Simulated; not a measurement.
# NaAsH+ (triplet): correlated methods under varied settings

What do other methods and options give for NaAsH+ (triplet) at this geometry, and how long do they take?

The runs use an electronic-structure code, Gaussian basis; the settings change from run to run.

32 further runs of the same task are left out: 14 for a known fault of the program, 3 that didn't finish, 15 set aside as unsound or not needed.

## 1. The geometry

The geometry is a PBE0/def2-TZVP stationary point (not a proven minimum) of the parent state, kept for this charge and spin. No spin-orbit coupling is included. The filled d shell of As may be among the frozen orbitals whatever the setting's name suggests; the logs give the count.

3 atoms, charge 1, spin multiplicity 3.

Atoms are counted from 1 here; the program's logs count them from 0.

Bond lengths: As1–H3 1.537 Å.

As a file:

```
As    0.0000    0.0000    0.7770
Na    0.0000    0.0000   -3.0915
H     0.0000    0.0000    2.3144
```

## 2. MP2 on UHF/def2-mTZVP

Contents of in.yaml:

```yaml
crystal:
  periodic: [false, false, false]
  atoms:
    - {symbol: As, position_ang: [0.000000, 0.000000, 0.777033]}
    - {symbol: Na, position_ang: [0.000000, 0.000000, -3.091467]}
    - {symbol: H, position_ang: [0.000000, 0.000000, 2.314433]}
basis:
  gaussian: {orbitals: def2-mTZVP}
total_charge: 1
magnetization: {spin_polarized: true, initial_magnetization: 2}
correlation: {method: mp2, electrons: valence}
```

Command:

```
> dft run in.yaml --threads 1 --pin off --events-out ev --progress --plain --max-ram 2393MiB
```

Standard output:

```text
Functional definition: HF
  name "HF"
  cite "Fock, Z. Phys. 61, 126 (1930) doi:10.1007/BF01340294"
  parent pbe
  exchange = exact_x
  correlation = 0
570 factors; integrals over basis functions are off by at most 5.0e-4 eV
mean field evaluation 1: about -65209.7588 eV, gradient 1.0e1 eV
mean field evaluation 2: about -65209.7659 eV, gradient 1.0e1 eV
mean field evaluation 4: about -65210.3292 eV, gradient 1.1e0 eV
mean field evaluation 8: about -65210.3442 eV, gradient 4.3e-4 eV
mean field -65210.34416316 eV, -2396.4359468371 hartree, gradient 2.2e-6 eV, S^2 2.019882; 0 other end points of the search recorded, 0 dependent functions left out
10 core orbitals not correlated: weight in the atoms' cores, before any rotation towards them, 1.000 or more for the frozen orbitals, at most 0.000 for the correlated occupied ones
reference -65210.34416316 eV, -2396.4359468371 hartree; 13, 11 occupied and 30, 32 virtual orbitals, 570 factors
second order -6.91232094 eV of doubles, -0.00000000 eV of singles
Total energy: -65217.25648409 eV, -2396.6899699462 hartree
```

Run time: 0.54 s. Hardware: 1 thread of Arm Neoverse V2, shared host.

From the report: ⟨S²⟩ of the determinant 2.020 (pure triplet: 2.00).

## 3. MP2 on ROHF/6-31G

Contents of in.yaml:

```yaml
crystal:
  periodic: [false, false, false]
  atoms:
    - {symbol: As, position_ang: [0.000000, 0.000000, 0.777033]}
    - {symbol: Na, position_ang: [0.000000, 0.000000, -3.091467]}
    - {symbol: H, position_ang: [0.000000, 0.000000, 2.314433]}
basis:
  gaussian: {orbitals: 6-31G}
total_charge: 1
magnetization: {spin_polarized: false, initial_magnetization: 2}
correlation: {method: mp2, electrons: all}
scf: {lower_state_search: off}
output: {forces: true}
```

Launched as before.

Standard output, shortened:

```text
Functional definition: HF
  name "HF"
  cite "Fock, Z. Phys. 61, 126 (1930) doi:10.1007/BF01340294"
  parent pbe
[...]
414 factors; integrals over basis functions are off by at most 3.7e-4 eV
[...]
mean field -65200.58907424 eV, -2396.0774539318 hartree, gradient 2.1e-6 eV, S^2 2.000000; 0 other end points of the search recorded, 0 dependent functions left out
reference -65200.58907424 eV, -2396.0774539318 hartree; 23, 21 occupied and 21, 23 virtual orbitals, 414 factors
second order -6.39491898 eV of doubles, -0.05411725 eV of singles
[...]
Total energy: -65207.03811047 eV, -2396.3144516420 hartree
Atom 0 at     0.000000     0.000000     0.777033 Å, force    -0.000000     0.000000     0.018624 eV/Å
Atom 1 at     0.000000     0.000000    -3.091467 Å, force     0.000000     0.000000     0.172765 eV/Å
Atom 2 at     0.000000     0.000000     2.314433 Å, force    -0.000000    -0.000000    -0.191389 eV/Å
Dipole moment:     0.000000    -0.000000    -2.575935 e Å
Checks for a lower state left out: starts, cluster_reference, orbital_swaps, neighbouring_geometries, increment
```

Wall time 0.9 s (1 thread of Arm Neoverse V2, shared host).

## 4. NEVPT4(SD)(6,4)/def2-SVP

Contents of in.yaml:

```yaml
crystal:
  periodic: [false, false, false]
  atoms:
    - {symbol: As, position_ang: [0.000000, 0.000000, 0.777033]}
    - {symbol: Na, position_ang: [0.000000, 0.000000, -3.091467]}
    - {symbol: H, position_ang: [0.000000, 0.000000, 2.314433]}
basis:
  gaussian: {orbitals: def2-SVP}
total_charge: 1
magnetization: {spin_polarized: false, initial_magnetization: 2}
correlation: {method: fic_nevpt4_sd, electrons: outside_noble_gas, active_space: {window: {electrons: 6, orbitals: 4}}}
accuracy: high
```

The command is unchanged.

Standard output:

```text
Functional definition: HF
  name "HF"
  cite "Fock, Z. Phys. 61, 126 (1930) doi:10.1007/BF01340294"
  parent pbe
  exchange = exact_x
  correlation = 0
845 factors; integrals over basis functions are off by at most 5.5e-9 eV
mean field evaluation 1: about -65200.8646 eV, gradient 1.1e1 eV
mean field evaluation 2: about -65200.8740 eV, gradient 1.1e1 eV
mean field evaluation 4: about -65201.2147 eV, gradient 7.2e-1 eV
mean field evaluation 8: about -65201.2190 eV, gradient 4.4e-4 eV
mean field -65201.21904495 eV, -2396.1006049283 hartree, gradient 1.8e-8 eV, S^2 2.000000; 0 other end points of the search recorded, 0 dependent functions left out
reference -65201.21904495 eV, -2396.1006049283 hartree; 23, 21 occupied and 29, 31 virtual orbitals, 845 factors
state -65201.21904495 eV, -2396.1006049283 hartree
state -65201.21904495 eV, -2396.1006049283 hartree; corrected -65203.94138830 eV, -2396.2006492012 hartree
Total energy: -65203.94138830 eV, -2396.2006492012 hartree
```

Wall time 1.8 s (1 thread of Arm Neoverse V2, shared host).

From the report: 2 determinants; active occupations 2.00, 2.00, 1.00, 1.00.

## 5. CCSD(T) on ROHF/def2-SVP

in.yaml: that of step 4 with these lines changed.

```diff
@@ -10,3 +10,4 @@
 magnetization: {spin_polarized: false, initial_magnetization: 2}
-correlation: {method: fic_nevpt4_sd, electrons: outside_noble_gas, active_space: {window: {electrons: 6, orbitals: 4}}}
-accuracy: high
+correlation: {method: ccsd_t, electrons: outside_noble_gas}
+scf: {lower_state_search: full}
+output: {forces: true}
```

Same command.

Standard output, shortened:

```text
Functional definition: HF
  name "HF"
  cite "Fock, Z. Phys. 61, 126 (1930) doi:10.1007/BF01340294"
  parent pbe
[...]
504 factors; integrals over basis functions are off by at most 1.2e-3 eV
[...]
mean field -65201.21902011 eV, -2396.1006040154 hartree, gradient 9.3e-7 eV, S^2 2.000000; 5 other end points of the search recorded, 0 dependent functions left out
19 core orbitals not correlated: weight in the atoms' cores, before any rotation towards them, 1.000 or more for the frozen orbitals, at most 0.000 for the correlated occupied ones
reference -65201.21902011 eV, -2396.1006040154 hartree; 4, 2 occupied and 29, 31 virtual orbitals, 504 factors
second order -2.13144164 eV of doubles, -0.08735046 eV of singles
cycle   1  -2.61342645 eV  change   -3.9e-1 eV  update   4.6e-2
[...]
cycle  12  -2.74708392 eV  change    2.1e-7 eV  update   9.0e-7
perturbative correction -0.05534665 eV, -0.0020339519 hartree
[...]
Total energy: -65204.02145068 eV, -2396.2035914393 hartree
Atom 0 at     0.000000     0.000000     0.777033 Å, force    -0.000000     0.000000     0.144239 eV/Å
Atom 1 at     0.000000     0.000000    -3.091467 Å, force     0.000000     0.000000     0.161681 eV/Å
Atom 2 at     0.000000     0.000000     2.314433 Å, force     0.000000    -0.000000    -0.305920 eV/Å
Dipole moment:     0.000000     0.000000    -2.590017 e Å
```

Wall time 2.3 s (1 thread of Arm Neoverse V2, shared host).

From the report: correlation -2.8024 eV; T1 0.021; largest double amplitude 0.06.

## 6. HF/6-31G

Contents of in.yaml:

```yaml
crystal:
  periodic: [false, false, false]
  atoms:
    - {symbol: As, position_ang: [0.000000, 0.000000, 0.777033]}
    - {symbol: Na, position_ang: [0.000000, 0.000000, -3.091467]}
    - {symbol: H, position_ang: [0.000000, 0.000000, 2.314433]}
basis:
  gaussian: {orbitals: 6-31G}
total_charge: 1
magnetization: {spin_polarized: false, initial_magnetization: 2}
hamiltonian: {xc: hf}
output: {orbitals: {seedname: orbitals}}
```

The command is unchanged.

Standard output:

```text
Functional definition: HF
  name "HF"
  cite "Fock, Z. Phys. 61, 126 (1930) doi:10.1007/BF01340294"
  parent pbe
  exchange = exact_x
  correlation = 0
414 factors; integrals over basis functions are off by at most 3.7e-4 eV
mean field evaluation 1: about -65200.3063 eV, gradient 1.0e1 eV
mean field evaluation 2: about -65200.3254 eV, gradient 1.0e1 eV
mean field evaluation 4: about -65200.5863 eV, gradient 6.3e-1 eV
mean field evaluation 8: about -65200.5889 eV, gradient 1.7e-1 eV
mean field -65200.58907424 eV, -2396.0774539318 hartree, gradient 7.9e-6 eV, S^2 2.000000; 0 other end points of the search recorded, 0 dependent functions left out
reference -65200.58907424 eV, -2396.0774539318 hartree; 23, 21 occupied and 21, 23 virtual orbitals, 414 factors
Total energy: -65200.58907424 eV, -2396.0774539318 hartree
```

Run time: 0.36 s. Hardware: 1 thread of Arm Neoverse V2, shared host.

## 7. CCSD/def2-mTZVP

in.yaml: that of step 6 with these lines changed.

```diff
@@ -7,6 +7,7 @@
 basis:
-  gaussian: {orbitals: 6-31G}
+  gaussian: {orbitals: def2-mTZVP}
 total_charge: 1
 magnetization: {spin_polarized: false, initial_magnetization: 2}
-hamiltonian: {xc: hf}
-output: {orbitals: {seedname: orbitals}}
+hamiltonian: {xc: {name: PBE}}
+correlation: {method: ccsd, electrons: outside_noble_gas}
+output: {forces: true}
```

Launched as before.

Standard output, shortened:

```text
Functional definition: PBE
  name "PBE"
  cite "Perdew, Burke & Ernzerhof, Phys. Rev. Lett. 77, 3865 (1996) doi:10.1103/PhysRevLett.77.3865"
  parent pbe
[...]
570 factors; integrals over basis functions are off by at most 5.0e-4 eV
[...]
mean field -65254.11647815 eV, -2398.0445497431 hartree, gradient 2.7e-6 eV, S^2 2.000000; 0 other end points of the search recorded, 0 dependent functions left out
19 core orbitals not correlated: weight in the atoms' cores, before any rotation towards them, 0.999 or more for the frozen orbitals, at most 0.000 for the correlated occupied ones
reference -65209.68557297 eV, -2396.4117440943 hartree; 4, 2 occupied and 30, 32 virtual orbitals, 570 factors
second order -2.07691500 eV of doubles, -0.20876637 eV of singles
cycle   1  -2.61692539 eV  change   -3.3e-1 eV  update   4.5e-2
[...]
cycle  12  -2.74020252 eV  change    2.1e-7 eV  update   7.4e-7
[...]
Total energy: -65212.42577549 eV, -2396.5124446794 hartree
Atom 0 at     0.000000     0.000000     0.777033 Å, force    -0.000000     0.000000    -0.065470 eV/Å
Atom 1 at     0.000000     0.000000    -3.091467 Å, force    -0.000000    -0.000000     0.138661 eV/Å
Atom 2 at     0.000000     0.000000     2.314433 Å, force    -0.000000     0.000000    -0.073191 eV/Å
Dipole moment:     0.000000    -0.000000    -2.592246 e Å
```

Run time: 4.2 s. Hardware: 1 thread of Arm Neoverse V2, shared host.

From the report: correlation -2.7402 eV; T1 0.025; largest double amplitude 0.06. The orbitals are Kohn-Sham ones, so correlation energy and T1 don't compare with those on Hartree-Fock orbitals.

## 8. CCSD on UHF/def2-SVPD

in.yaml: that of step 7 with these lines changed.

```diff
@@ -7,6 +7,5 @@
 basis:
-  gaussian: {orbitals: def2-mTZVP}
+  gaussian: {orbitals: def2-SVPD}
 total_charge: 1
-magnetization: {spin_polarized: false, initial_magnetization: 2}
-hamiltonian: {xc: {name: PBE}}
+magnetization: {spin_polarized: true, initial_magnetization: 2}
 correlation: {method: ccsd, electrons: outside_noble_gas}
```

Launched as before.

Standard output, shortened:

```text
Functional definition: HF
  name "HF"
  cite "Fock, Z. Phys. 61, 126 (1930) doi:10.1007/BF01340294"
  parent pbe
[...]
597 factors; integrals over basis functions are off by at most 1.1e-3 eV
[...]
mean field -65201.40694229 eV, -2396.1075100283 hartree, gradient 7.7e-7 eV, S^2 2.022267; 0 other end points of the search recorded, 0 dependent functions left out
19 core orbitals not correlated: weight in the atoms' cores, before any rotation towards them, 1.000 or more for the frozen orbitals, at most 0.000 for the correlated occupied ones
reference -65201.40694229 eV, -2396.1075100283 hartree; 4, 2 occupied and 41, 43 virtual orbitals, 597 factors
second order -2.12823699 eV of doubles, -0.00000000 eV of singles
cycle   1  -2.52815704 eV  change   -4.0e-1 eV  update   5.1e-2
[...]
cycle  11  -2.68886621 eV  change    3.8e-7 eV  update   1.0e-6
[...]
Total energy: -65204.09580851 eV, -2396.2063240391 hartree
Atom 0 at     0.000000     0.000000     0.777033 Å, force    -0.000000    -0.000000     0.142781 eV/Å
Atom 1 at     0.000000     0.000000    -3.091467 Å, force    -0.000000    -0.000000     0.151114 eV/Å
Atom 2 at     0.000000     0.000000     2.314433 Å, force     0.000000     0.000000    -0.293895 eV/Å
Dipole moment:    -0.000000     0.000000    -2.580346 e Å
```

It took 3.1 s on 1 thread of Arm Neoverse V2, shared host.

From the report: ⟨S²⟩ of the determinant 2.022 (pure triplet: 2.00); correlation -2.6889 eV; T1 0.015; largest double amplitude 0.04.

## 9. CCSD on ROHF/def2-SVP

Contents of in.yaml:

```yaml
crystal:
  periodic: [false, false, false]
  atoms:
    - {symbol: As, position_ang: [0.000000, 0.000000, 0.777033]}
    - {symbol: Na, position_ang: [0.000000, 0.000000, -3.091467]}
    - {symbol: H, position_ang: [0.000000, 0.000000, 2.314433]}
basis:
  gaussian: {orbitals: def2-SVP, fitting: {mean_field: def2-universal-jkfit}}
total_charge: 1
magnetization: {spin_polarized: false, initial_magnetization: 2}
correlation: {method: ccsd, electrons: outside_noble_gas, diis_vectors: 12}
```

The command is unchanged.

Standard output, shortened:

```text
Functional definition: HF
  name "HF"
  cite "Fock, Z. Phys. 61, 126 (1930) doi:10.1007/BF01340294"
  parent pbe
[...]
396 factors; integrals over basis functions are off by at most 4.0e-1 eV
[...]
mean field -65201.21798816 eV, -2396.1005660921 hartree, gradient 7.1e-7 eV, S^2 2.000000; 0 other end points of the search recorded, 0 dependent functions left out
[...]
19 core orbitals not correlated: weight in the atoms' cores, before any rotation towards them, 1.000 or more for the frozen orbitals, at most 0.000 for the correlated occupied ones
reference -65201.21798816 eV, -2396.1005660921 hartree; 4, 2 occupied and 29, 31 virtual orbitals, 396 factors
second order -2.12917578 eV of doubles, -0.08735820 eV of singles
cycle   1  -2.61223489 eV  change   -3.9e-1 eV  update   4.6e-2
[...]
cycle  11  -2.74627250 eV  change   -1.8e-6 eV  update   2.6e-6
Total energy: -65203.96426066 eV, -2396.2014897450 hartree
```

Wall time 0.69 s (1 thread of Arm Neoverse V2, shared host).

From the report: correlation -2.7463 eV; T1 0.021; largest double amplitude 0.06.

## 10. NEVPT2(4,4)/cc-pVDZ

Contents of in.yaml:

```yaml
crystal:
  periodic: [false, false, false]
  atoms:
    - {symbol: As, position_ang: [0.000000, 0.000000, 0.777033]}
    - {symbol: Na, position_ang: [0.000000, 0.000000, -3.091467]}
    - {symbol: H, position_ang: [0.000000, 0.000000, 2.314433]}
basis:
  gaussian: {orbitals: cc-pVDZ}
total_charge: 1
magnetization: {spin_polarized: false, initial_magnetization: 2}
correlation: {method: sc_nevpt2, electrons: valence, active_space: {window: {electrons: 4, orbitals: 4}}}
scf: {lower_state_search: light}
```

Same command.

Standard output, shortened:

```text
Functional definition: HF
  name "HF"
  cite "Fock, Z. Phys. 61, 126 (1930) doi:10.1007/BF01340294"
  parent pbe
[...]
540 factors; integrals over basis functions are off by at most 1.3e-3 eV
[...]
mean field -65209.56318179 eV, -2396.4072463014 hartree, gradient 8.1e-7 eV, S^2 2.000000; 0 other end points of the search recorded, 0 dependent functions left out
reference -65209.56318179 eV, -2396.4072463014 hartree; 23, 21 occupied and 27, 29 virtual orbitals, 540 factors
state -65210.06686220 eV, -2396.4257562151 hartree
state -65210.06686220 eV, -2396.4257562151 hartree; corrected -65212.30841672 eV, -2396.5081318244 hartree
state -65209.87710700 eV, -2396.4187828399 hartree
state -65209.87710700 eV, -2396.4187828399 hartree; corrected -65212.18766877 eV, -2396.5036944188 hartree
state -65210.06686220 eV, -2396.4257562151 hartree; corrected -65212.30841672 eV, -2396.5081318244 hartree
Total energy: -65212.30841672 eV, -2396.5081318244 hartree
```

It took 2 s on 1 thread of Arm Neoverse V2, shared host.

From the report: 10 determinants; active occupations 1.97, 1.00, 1.00, 0.03.

## 11. All runs side by side

```tsv
level	correlated	functions	energy (eV)	time
MP2 on UHF/def2-mTZVP	valence	53	-65217.2565	0.54 s
MP2 on ROHF/6-31G	all	44	-65207.0381	0.9 s
NEVPT4(SD)(6,4)/def2-SVP	outside noble gas	52	-65203.9414	1.8 s
CCSD(T) on ROHF/def2-SVP	outside noble gas	52	-65204.0215	2.3 s
HF/6-31G		44	-65200.5891	0.36 s
CCSD/def2-mTZVP (on PBE orbitals)	outside noble gas	53	-65212.4258	4.2 s
CCSD on UHF/def2-SVPD	outside noble gas	64	-65204.0958	3.1 s
CCSD on ROHF/def2-SVP	outside noble gas	52	-65203.9643	0.69 s
NEVPT2(4,4)/cc-pVDZ	valence	50	-65212.3084	2 s
```

## 12. Outcome

| quantity | value |
| --- | --- |
| runs | 9 |
| quickest | HF/6-31G, 0.36 s |
| slowest | CCSD/def2-mTZVP (on PBE orbitals), 4.2 s |

Total energies in different bases, with other cores or another treatment of relativity can't be set against each other. CCSD/def2-mTZVP (on PBE orbitals) took 12 times as long as HF/6-31G; the jobs differ in more than the method.
